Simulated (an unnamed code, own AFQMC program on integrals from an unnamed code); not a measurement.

Aim: compute GaCCl (singlet) with auxiliary-field quantum Monte Carlo on the same integrals as coupled cluster, and set the energies side by side.

Program: unnamed code, Gaussian basis, and an in-house AFQMC program on its integrals; all values are calculated. Level of theory: cc-pVDZ, frozen cores. These are calculated values, not measurements.

The runs, in order: PBE (unrestricted); r2SCAN (unrestricted); PBE0 (unrestricted); B3LYP (unrestricted); wB97M-V (unrestricted); B2PLYP (unrestricted); CCSD(T) on RHF; CCSDT(Q) on RHF; CCSD(T) on RHF; CCSD(T) on RHF; Phaseless AFQMC, CISD trial on RHF; Phaseless AFQMC, single-determinant trial on RHF; Free-projection AFQMC, CISD trial on RHF; UHF; CCSD(T) on UHF; CCSDT(Q) on UHF; Phaseless AFQMC, CISD trial on UHF; Phaseless AFQMC, single-determinant trial on UHF; Free-projection AFQMC, CISD trial on UHF; Phaseless AFQMC, single-determinant trial on UHF.

1 further run of the same task is left out (it didn't finish).

### 1 The system

The geometry is a PBE0/def2-TZVP stationary point (not a proven minimum). No spin-orbit coupling is included. The filled d shell of Ga may be among the frozen orbitals whatever the setting's name suggests; the logs give the count.

3 atoms, charge 0, spin multiplicity 1.

Atoms are counted from 1 here; the program's logs count them from 0.

Bond lengths: C1–Ga2 1.918 Å, Ga2–Cl3 2.123 Å. Angles: C1–Ga2–Cl3 180.0°.

### 2 PBE (unrestricted)

The input, in.yaml:

```yaml
crystal:
  periodic: [false, false, false]
  atoms:
    - {symbol: C, position_ang: [0.000000, 0.000000, -1.986233]}
    - {symbol: Ga, position_ang: [0.000000, 0.000000, -0.068233]}
    - {symbol: Cl, position_ang: [0.000000, 0.000000, 2.054467]}
basis:
  gaussian: {orbitals: cc-pVDZ}
magnetization: {spin_polarized: true, initial_magnetization: 0}
hamiltonian: {xc: {name: PBE}}
output: {orbitals: {seedname: orbitals}}
```

Command:

```bash
dft run in.yaml --threads 1 --pin off --events-out ev --progress --plain --max-ram 1843MiB
```

Standard output, shortened:

```text
Functional definition: PBE
  name "PBE"
  cite "Perdew, Burke & Ernzerhof, Phys. Rev. Lett. 77, 3865 (1996) doi:10.1103/PhysRevLett.77.3865"
  parent pbe
[...]
653 factors; integrals over basis functions are off by at most 5.0e-4 eV
[...]
mean field -65918.47674337 eV, -2422.4593391704 hartree, gradient 1.2e-5 eV, S^2 1.003272; 10 other end points of the search recorded, 0 dependent functions left out
reference -65918.47677547 eV, -2422.4593403502 hartree; 27, 27 occupied and 32, 32 virtual orbitals, 653 factors
Total energy: -65918.47677547 eV, -2422.4593403502 hartree
```

It took 14 s on 1 thread of Arm Neoverse V2, shared host.

From the report: ⟨S²⟩ of the determinant 1.003 (pure singlet: 0.00). The determinant is far from a pure spin state, so its energy mixes those of several spin states (harmless only where they are near-degenerate, as at dissociation).

### 3 r2SCAN (unrestricted)

in.yaml, as its differences from that of step 2:

```diff
@@ -9,3 +9,2 @@
 magnetization: {spin_polarized: true, initial_magnetization: 0}
-hamiltonian: {xc: {name: PBE}}
-output: {orbitals: {seedname: orbitals}}
+hamiltonian: {xc: {name: r2SCAN}}
```

Launched as before.

Standard output, shortened:

```text
Functional definition: r2SCAN
  name "r2SCAN"
  cite "Furness, Kaplan, Ning, Perdew & Sun, J. Phys. Chem. Lett. 11, 8208 (2020) doi:10.1021/acs.jpclett.0c02405"
  cite "Furness, Kaplan, Ning, Perdew & Sun, J. Phys. Chem. Lett. 11, 9248 (2020) doi:10.1021/acs.jpclett.0c03077"
  parent r2scan
[...]
653 factors; integrals over basis functions are off by at most 5.0e-4 eV
[...]
mean field -65931.13564550 eV, -2422.9245452433 hartree, gradient 4.2e-5 eV, S^2 1.006680; 4 other end points of the search recorded, 0 dependent functions left out
reference -65931.13565710 eV, -2422.9245456698 hartree; 27, 27 occupied and 32, 32 virtual orbitals, 653 factors
Total energy: -65931.13565710 eV, -2422.9245456698 hartree
```

Run time: 18 s. Hardware: 1 thread of Arm Neoverse V2, shared host.

From the report: ⟨S²⟩ of the determinant 1.007 (pure singlet: 0.00). The determinant is far from a pure spin state, so its energy mixes those of several spin states (harmless only where they are near-degenerate, as at dissociation).

### 4 PBE0 (unrestricted)

in.yaml, as its differences from that of step 3:

```diff
@@ -9,2 +9,3 @@
 magnetization: {spin_polarized: true, initial_magnetization: 0}
-hamiltonian: {xc: {name: r2SCAN}}
+hamiltonian: {xc: {name: PBE0}}
+output: {orbitals: {seedname: orbitals}}
```

Launched as before.

Standard output, shortened:

```text
Functional definition: PBE0
  name "PBE0"
  cite "Adamo & Barone, J. Chem. Phys. 110, 6158 (1999) doi:10.1063/1.478522"
  cite "Perdew, Burke & Ernzerhof, Phys. Rev. Lett. 77, 3865 (1996) doi:10.1103/PhysRevLett.77.3865"
  parent pbe
[...]
653 factors; integrals over basis functions are off by at most 5.0e-4 eV
[...]
mean field -65920.46831100 eV, -2422.5325279310 hartree, gradient 2.6e-5 eV, S^2 1.004222; 6 other end points of the search recorded, 0 dependent functions left out
reference -65920.46833469 eV, -2422.5325288018 hartree; 27, 27 occupied and 32, 32 virtual orbitals, 653 factors
Total energy: -65920.46833469 eV, -2422.5325288018 hartree
```

It took 13 s on 1 thread of Arm Neoverse V2, shared host.

From the report: ⟨S²⟩ of the determinant 1.004 (pure singlet: 0.00). The determinant is far from a pure spin state, so its energy mixes those of several spin states (harmless only where they are near-degenerate, as at dissociation).

### 5 B3LYP (unrestricted)

in.yaml, as its differences from that of step 4:

```diff
@@ -9,3 +9,2 @@
 magnetization: {spin_polarized: true, initial_magnetization: 0}
-hamiltonian: {xc: {name: PBE0}}
-output: {orbitals: {seedname: orbitals}}
+hamiltonian: {xc: {name: B3LYP}}
```

Launched as before.

Standard output, shortened:

```text
Functional definition: B3LYP
  name "B3LYP"
  cite "Stephens, Devlin, Chabalowski & Frisch, J. Phys. Chem. 98, 11623 (1994) doi:10.1021/j100096a001"
  cite "Becke, Phys. Rev. A 38, 3098 (1988) doi:10.1103/PhysRevA.38.3098"
  cite "Lee, Yang & Parr, Phys. Rev. B 37, 785 (1988) doi:10.1103/PhysRevB.37.785"
  cite "Vosko, Wilk & Nusair, Can. J. Phys. 58, 1200 (1980) doi:10.1139/p80-159"
[...]
653 factors; integrals over basis functions are off by at most 5.0e-4 eV
[...]
mean field -65934.54007376 eV, -2423.0496556742 hartree, gradient 9.6e-6 eV, S^2 1.003208; 5 other end points of the search recorded, 0 dependent functions left out
reference -65934.54027473 eV, -2423.0496630596 hartree; 27, 27 occupied and 32, 32 virtual orbitals, 653 factors
Total energy: -65934.54027473 eV, -2423.0496630596 hartree
```

Wall time 13 s (1 thread of Arm Neoverse V2, shared host).

From the report: ⟨S²⟩ of the determinant 1.003 (pure singlet: 0.00). The determinant is far from a pure spin state, so its energy mixes those of several spin states (harmless only where they are near-degenerate, as at dissociation).

### 6 wB97M-V (unrestricted)

in.yaml, as its differences from that of step 5:

```diff
@@ -9,2 +9,3 @@
 magnetization: {spin_polarized: true, initial_magnetization: 0}
-hamiltonian: {xc: {name: B3LYP}}
+hamiltonian: {xc: {name: wB97M-V}}
+output: {orbitals: {seedname: orbitals}}
```

Launched as before.

Standard output, shortened:

```text
Functional definition: wB97M-V
  name "wB97M-V"
  cite "Mardirossian & Head-Gordon, J. Chem. Phys. 144, 214110 (2016) doi:10.1063/1.4952647"
  cite "Becke, J. Chem. Phys. 107, 8554 (1997) doi:10.1063/1.475007"
  cite "Vydrov & Van Voorhis, J. Chem. Phys. 133, 244103 (2010) doi:10.1063/1.3521275"
  # Of w^i u^j: cxij and so on, Table III.
[...]
  gx(w, u) = 1 - cx + cx01*u + cx10*w
[...]
653 factors; integrals over basis functions are off by at most 5.0e-4 eV
158 factors; integrals over basis functions are off by at most 2.0e-5 eV
[...]
mean field -65928.76706156 eV, -2422.8375013890 hartree, gradient 1.1e-5 eV, S^2 1.001486; 5 other end points of the search recorded, 0 dependent functions left out
reference -65928.76709753 eV, -2422.8375027110 hartree; 27, 27 occupied and 32, 32 virtual orbitals, 653 factors
Total energy: -65928.76709753 eV, -2422.8375027110 hartree
```

Wall time 33 s (1 thread of Arm Neoverse V2, shared host); peak memory 0.28 GiB.

From the report: ⟨S²⟩ of the determinant 1.001 (pure singlet: 0.00). The determinant is far from a pure spin state, so its energy mixes those of several spin states (harmless only where they are near-degenerate, as at dissociation).

### 7 B2PLYP (unrestricted)

in.yaml, as its differences from that of step 6:

```diff
@@ -9,3 +9,3 @@
 magnetization: {spin_polarized: true, initial_magnetization: 0}
-hamiltonian: {xc: {name: wB97M-V}}
-output: {orbitals: {seedname: orbitals}}
+hamiltonian: {xc: {name: B2PLYP}}
+correlation: {electrons: outside_noble_gas}
```

Same command.

Standard output, shortened:

```text
Functional definition: B2PLYP
  name "B2PLYP"
  cite "Grimme, J. Chem. Phys. 124, 034108 (2006) doi:10.1063/1.2148954"
  cite "Becke, Phys. Rev. A 38, 3098 (1988) doi:10.1103/PhysRevA.38.3098"
  cite "Lee, Yang & Parr, Phys. Rev. B 37, 785 (1988) doi:10.1103/PhysRevB.37.785"
[...]
653 factors; integrals over basis functions are off by at most 5.0e-4 eV
[...]
mean field -65913.80418339 eV, -2422.2876257584 hartree, gradient 1.9e-6 eV, S^2 1.005227; 7 other end points of the search recorded, 0 dependent functions left out
20 core orbitals not correlated: weight in the atoms' cores, before any rotation towards them, 0.939 or more for the frozen orbitals, at most 0.053 for the correlated occupied ones
reference -65913.80430898 eV, -2422.2876303736 hartree; 7, 7 occupied and 32, 32 virtual orbitals, 653 factors
second order -9.41851073 eV of doubles, -0.00000000 eV of singles
Total energy: -65916.34730687 eV, -2422.3810838226 hartree
```

It took 13 s on 1 thread of Arm Neoverse V2, shared host.

From the report: ⟨S²⟩ of the determinant 1.005 (pure singlet: 0.00). The determinant is far from a pure spin state, so its energy mixes those of several spin states (harmless only where they are near-degenerate, as at dissociation).

### 8 CCSD(T) on RHF

in.yaml, as its differences from that of step 7:

```diff
@@ -8,4 +8,3 @@
   gaussian: {orbitals: cc-pVDZ}
-magnetization: {spin_polarized: true, initial_magnetization: 0}
-hamiltonian: {xc: {name: B2PLYP}}
-correlation: {electrons: outside_noble_gas}
+magnetization: {spin_polarized: false}
+correlation: {method: ccsd_t, electrons: outside_noble_gas, hamiltonian_folder: ham}
```

Launched as before.

Standard output, shortened:

```text
Functional definition: HF
  name "HF"
  cite "Fock, Z. Phys. 61, 126 (1930) doi:10.1007/BF01340294"
  parent pbe
[...]
653 factors; integrals over basis functions are off by at most 5.0e-4 eV
[...]
mean field -65862.87282220 eV, -2420.4159327571 hartree, gradient 2.9e-6 eV, S^2 0.000000; 6 other end points of the search recorded, 0 dependent functions left out; unrestricted orbitals would lower it
[...]
reference -65862.87282220 eV, -2420.4159327571 hartree; 7, 7 occupied and 32, 32 virtual orbitals, 653 factors
second order -7.81701827 eV of doubles, -0.00000000 eV of singles
cycle   1  -8.39586952 eV  change   -5.8e-1 eV  update   1.0e-1
[...]
cycle  14  -8.84655471 eV  change   -9.4e-6 eV  update   1.5e-5
perturbative correction -0.36528033 eV, -0.0134238045 hartree
Total energy: -65872.08465723 eV, -2420.7544614507 hartree
```

Wall time 4 s (1 thread of Arm Neoverse V2, shared host).

From the report: correlation -9.2118 eV; T1 0.024; largest double amplitude 0.11.

This run also writes the integrals to the folder ham.

### 9 CCSDT(Q) on RHF

in.yaml, as its differences from that of step 8:

```diff
@@ -9,2 +9,2 @@
 magnetization: {spin_polarized: false}
-correlation: {method: ccsd_t, electrons: outside_noble_gas, hamiltonian_folder: ham}
+correlation: {method: ccsdt_q, electrons: outside_noble_gas}
```

Same command.

Standard output, shortened:

```text
Functional definition: HF
  name "HF"
  cite "Fock, Z. Phys. 61, 126 (1930) doi:10.1007/BF01340294"
  parent pbe
[...]
1139 factors; integrals over basis functions are off by at most 1.7e-7 eV
[...]
mean field -65862.87302579 eV, -2420.4159402390 hartree, gradient 3.1e-6 eV, S^2 0.000000; 6 other end points of the search recorded, 0 dependent functions left out; unrestricted orbitals would lower it
[...]
reference -65862.87302579 eV, -2420.4159402390 hartree; 7, 7 occupied and 32, 32 virtual orbitals, 1139 factors
second order -7.81705850 eV of doubles, -0.00000000 eV of singles
cycle   1  -8.39590015 eV  change   -5.8e-1 eV  update   1.2e-1
[...]
cycle  34  -9.32701818 eV  change    5.7e-7 eV  update   4.3e-7
perturbative correction -0.10829769 eV, -0.0039798669 hartree
Total energy: -65872.30834166 eV, -2420.7626817019 hartree
```

Wall time 19 s (1 thread of Arm Neoverse V2, shared host); peak memory 0.26 GiB.

From the report: correlation -9.4353 eV; T1 0.024; largest double amplitude 0.49.

### 10 CCSD(T) on RHF

in.yaml, as its differences from that of step 9:

```diff
@@ -7,4 +7,4 @@
 basis:
-  gaussian: {orbitals: cc-pVDZ}
+  gaussian: {orbitals: def2-TZVPP}
 magnetization: {spin_polarized: false}
-correlation: {method: ccsdt_q, electrons: outside_noble_gas}
+correlation: {method: ccsd_t, electrons: outside_noble_gas}
```

Launched as before.

Standard output, shortened:

```text
Functional definition: HF
  name "HF"
  cite "Fock, Z. Phys. 61, 126 (1930) doi:10.1007/BF01340294"
  parent pbe
[...]
769 factors; integrals over basis functions are off by at most 1.2e-3 eV
[...]
mean field -65864.28918951 eV, -2420.4679832959 hartree, gradient 2.5e-6 eV, S^2 0.000000; 5 other end points of the search recorded, 0 dependent functions left out; unrestricted orbitals would lower it
[...]
reference -65864.28918951 eV, -2420.4679832959 hartree; 7, 7 occupied and 94, 94 virtual orbitals, 769 factors
second order -10.12745069 eV of doubles, -0.00000000 eV of singles
cycle   1  -10.69141510 eV  change   -5.6e-1 eV  update   1.0e-1
[...]
cycle  14  -11.16546044 eV  change   -7.1e-6 eV  update   1.3e-5
perturbative correction -0.60842700 eV, -0.0223592800 hartree
Total energy: -65876.06307696 eV, -2420.9006656790 hartree
```

Wall time 15 s (1 thread of Arm Neoverse V2, shared host); peak memory 0.34 GiB.

From the report: correlation -11.7739 eV; T1 0.021; largest double amplitude 0.09.

### 11 CCSD(T) on RHF

in.yaml, as its differences from that of step 10:

```diff
@@ -7,3 +7,3 @@
 basis:
-  gaussian: {orbitals: def2-TZVPP}
+  gaussian: {orbitals: "def2-QZVPP.json"}
 magnetization: {spin_polarized: false}
```

Same command.

Standard output, shortened:

```text
Functional definition: HF
  name "HF"
  cite "Fock, Z. Phys. 61, 126 (1930) doi:10.1007/BF01340294"
  parent pbe
[...]
1364 factors; integrals over basis functions are off by at most 9.0e-4 eV
[...]
mean field -65865.76343022 eV, -2420.5221606425 hartree, gradient 2.9e-6 eV, S^2 0.000000; 6 other end points of the search recorded, 0 dependent functions left out; unrestricted orbitals would lower it
[...]
reference -65865.76343022 eV, -2420.5221606425 hartree; 7, 7 occupied and 189, 189 virtual orbitals, 1364 factors
second order -10.98674060 eV of doubles, -0.00000000 eV of singles
cycle   1  -11.43543513 eV  change   -4.5e-1 eV  update   9.8e-2
[...]
cycle  14  -11.91056250 eV  change   -4.3e-6 eV  update   1.2e-5
perturbative correction -0.68393755 eV, -0.0251342414 hartree
Total energy: -65878.35793027 eV, -2420.9849999827 hartree
```

It took 78 s on 1 thread of Arm Neoverse V2, shared host; peak memory 1.4 GiB.

From the report: correlation -12.5945 eV; T1 0.020; largest double amplitude 0.09.

### 12 Phaseless AFQMC, CISD trial on RHF

It reads the integrals that the CCSD(T) run on this determinant wrote.

Command:

```bash
afqmc ham --method phaseless --trial cisd --walkers 60 --populations 1 --least-time 40 --time-step 0.005 --steps-per-block 50 --equilibration-blocks 28 --max-blocks 300 --target-error 0.00045 --factor-cut 1e-05 --seed 8171 --release-times 0.24,0.51,0.99,1.62,2.4 --release-step 0.03 --release-every 4 --taylor-order 6
```

Standard output:

```text
orbitals 39  electrons 7 7  factors 298 of 653
reference energy -2420.41593276 Eh
CCSD correlation -0.32510408 Eh in 16 cycles, weight of the determinant in the CISD state 0.8091
energy of the start -2420.741037 Eh
 block  time / (1/Eh)  mean weight  energy / Eh
     1     0.250  1.0009  -2420.733716
     2     0.500  0.9990  -2420.736344
     3     0.750  1.0023  -2420.739613
     4     1.000  1.0019  -2420.744439
     5     1.250  0.9987  -2420.752585
     6     1.500  1.0007  -2420.753582
     7     1.750  1.0020  -2420.751197
     8     2.000  0.9988  -2420.752590
     9     2.250  1.0011  -2420.748702
    10     2.500  0.9993  -2420.756843
    17     4.250  0.9996  -2420.757322
    25     6.250  0.9988  -2420.758691
    33     8.250  0.9981  -2420.754225
    41    10.250  0.9966  -2420.742627
    49    12.250  1.0017  -2420.768897
    57    14.250  0.9989  -2420.745626
    65    16.250  1.0008  -2420.771196
    73    18.250  1.0012  -2420.756830
    81    20.250  1.0021  -2420.752346
    89    22.250  1.0003  -2420.774685
    97    24.250  0.9993  -2420.752990
   105    26.250  1.0002  -2420.779371
   113    28.250  0.9991  -2420.780795
   121    30.250  1.0026  -2420.766585
   129    32.250  1.0014  -2420.767039
   137    34.250  0.9998  -2420.764819
   145    36.250  0.9979  -2420.770060
   153    38.250  1.0014  -2420.787991
   161    40.250  1.0015  -2420.782779
   169    42.250  0.9986  -2420.749304
   177    44.250  1.0016  -2420.756061
   185    46.250  0.9982  -2420.749484
   193    48.250  0.9990  -2420.756378
   201    50.250  1.0001  -2420.755094
   209    52.250  0.9986  -2420.770556
   217    54.250  0.9972  -2420.764696
   225    56.250  0.9973  -2420.760427
   233    58.250  0.9984  -2420.747309
   241    60.250  1.0003  -2420.762175
   249    62.250  0.9978  -2420.752008
   257    64.250  1.0021  -2420.760911
   265    66.250  0.9988  -2420.764948
   273    68.250  0.9998  -2420.752190
   281    70.250  1.0010  -2420.749270
   289    72.250  1.0011  -2420.748861
   297    74.250  1.0035  -2420.759178
   305    76.250  0.9998  -2420.752144
   313    78.250  0.9989  -2420.752349
   321    80.250  0.9992  -2420.752931
blocks merged  error / Eh  count
     1  0.000547  300
     2  0.000686  150
     4  0.000814  75
     8  0.000991  37
    16  0.001273  18
    32  0.001463  9
released: time / (1/Eh)  energy / Eh  error  mean overlap
  0.24  -2420.757971  0.001407  1.0005
  0.51  -2420.758681  0.001522  0.9919
  0.99  -2420.758889  0.001402  0.9915
  1.62  -2420.758128  0.001363  0.9874
  2.40  -2420.760311  0.002478  0.9741
energy -2420.759312 +/- 0.001273 Eh
```

Energy -65872.2167 ± 0.0346 eV. The run doesn't count as converged. Caveats: constraint bias not in the error; error not settled; error above the target.

### 13 Phaseless AFQMC, single-determinant trial on RHF

It reads the integrals that the CCSD(T) run on this determinant wrote.

Command:

```bash
afqmc ham --method phaseless --trial hf --walkers 120 --populations 1 --least-time 40 --time-step 0.005 --steps-per-block 20 --equilibration-blocks 112 --max-blocks 600 --target-error 0.00135 --factor-cut 1e-05 --seed 5855 --taylor-order 6
```

Standard output:

```text
orbitals 39  electrons 7 7  factors 298 of 653
reference energy -2420.41593276 Eh
CCSD correlation -0.32510408 Eh in 16 cycles, weight of the determinant in the CISD state 0.8091
energy of the start -2420.415933 Eh
 block  time / (1/Eh)  mean weight  energy / Eh
     1     0.100  1.0019  -2420.477147
     2     0.200  1.0016  -2420.524980
     3     0.300  1.0029  -2420.565566
     4     0.400  1.0015  -2420.597397
     5     0.500  1.0018  -2420.625944
     6     0.600  1.0020  -2420.637738
     7     0.700  1.0008  -2420.631984
     8     0.800  1.0011  -2420.649950
     9     0.900  0.9993  -2420.650026
    10     1.000  1.0019  -2420.666906
    18     1.800  1.0014  -2420.716823
    35     3.500  0.9983  -2420.727815
    52     5.200  0.9986  -2420.735519
    69     6.900  1.0013  -2420.736514
    86     8.600  1.0001  -2420.788290
   103    10.300  0.9980  -2420.742380
   120    12.000  1.0001  -2420.788576
   137    13.700  1.0001  -2420.710137
   154    15.400  1.0006  -2420.752543
   171    17.100  1.0013  -2420.729049
   188    18.800  1.0003  -2420.739554
   205    20.500  1.0002  -2420.762665
   222    22.200  1.0002  -2420.744226
   239    23.900  1.0005  -2420.766925
   256    25.600  0.9988  -2420.766845
   273    27.300  0.9980  -2420.770504
   290    29.000  1.0006  -2420.773106
   307    30.700  1.0007  -2420.741872
   324    32.400  0.9981  -2420.799608
   341    34.100  1.0008  -2420.744915
   358    35.800  1.0008  -2420.794536
   375    37.500  1.0018  -2420.755945
   392    39.200  0.9985  -2420.748671
   409    40.900  0.9986  -2420.769719
   426    42.600  1.0009  -2420.768990
   443    44.300  1.0025  -2420.750074
   460    46.000  0.9999  -2420.748305
   477    47.700  0.9995  -2420.801947
   494    49.400  1.0026  -2420.750624
   511    51.100  0.9994  -2420.794711
   528    52.800  1.0000  -2420.745016
   545    54.500  1.0008  -2420.761798
   562    56.200  1.0017  -2420.778309
   579    57.900  1.0018  -2420.764897
   596    59.600  1.0005  -2420.752937
   613    61.300  0.9994  -2420.765617
   630    63.000  1.0002  -2420.781191
   647    64.700  0.9995  -2420.735216
   664    66.400  0.9971  -2420.742531
   681    68.100  0.9998  -2420.731582
   698    69.800  1.0011  -2420.794053
blocks merged  error / Eh  count
     1  0.001223  600
     2  0.001600  300
     4  0.002045  150
     8  0.002541  75
    16  0.002695  37
    32  0.002724  18
    64  0.002832  9
energy -2420.760603 +/- 0.002724 Eh
```

Energy -65872.2518 ± 0.0741 eV. Caveats: constraint bias not in the error; error above the target.

(Part 1 of 2 ends here.)
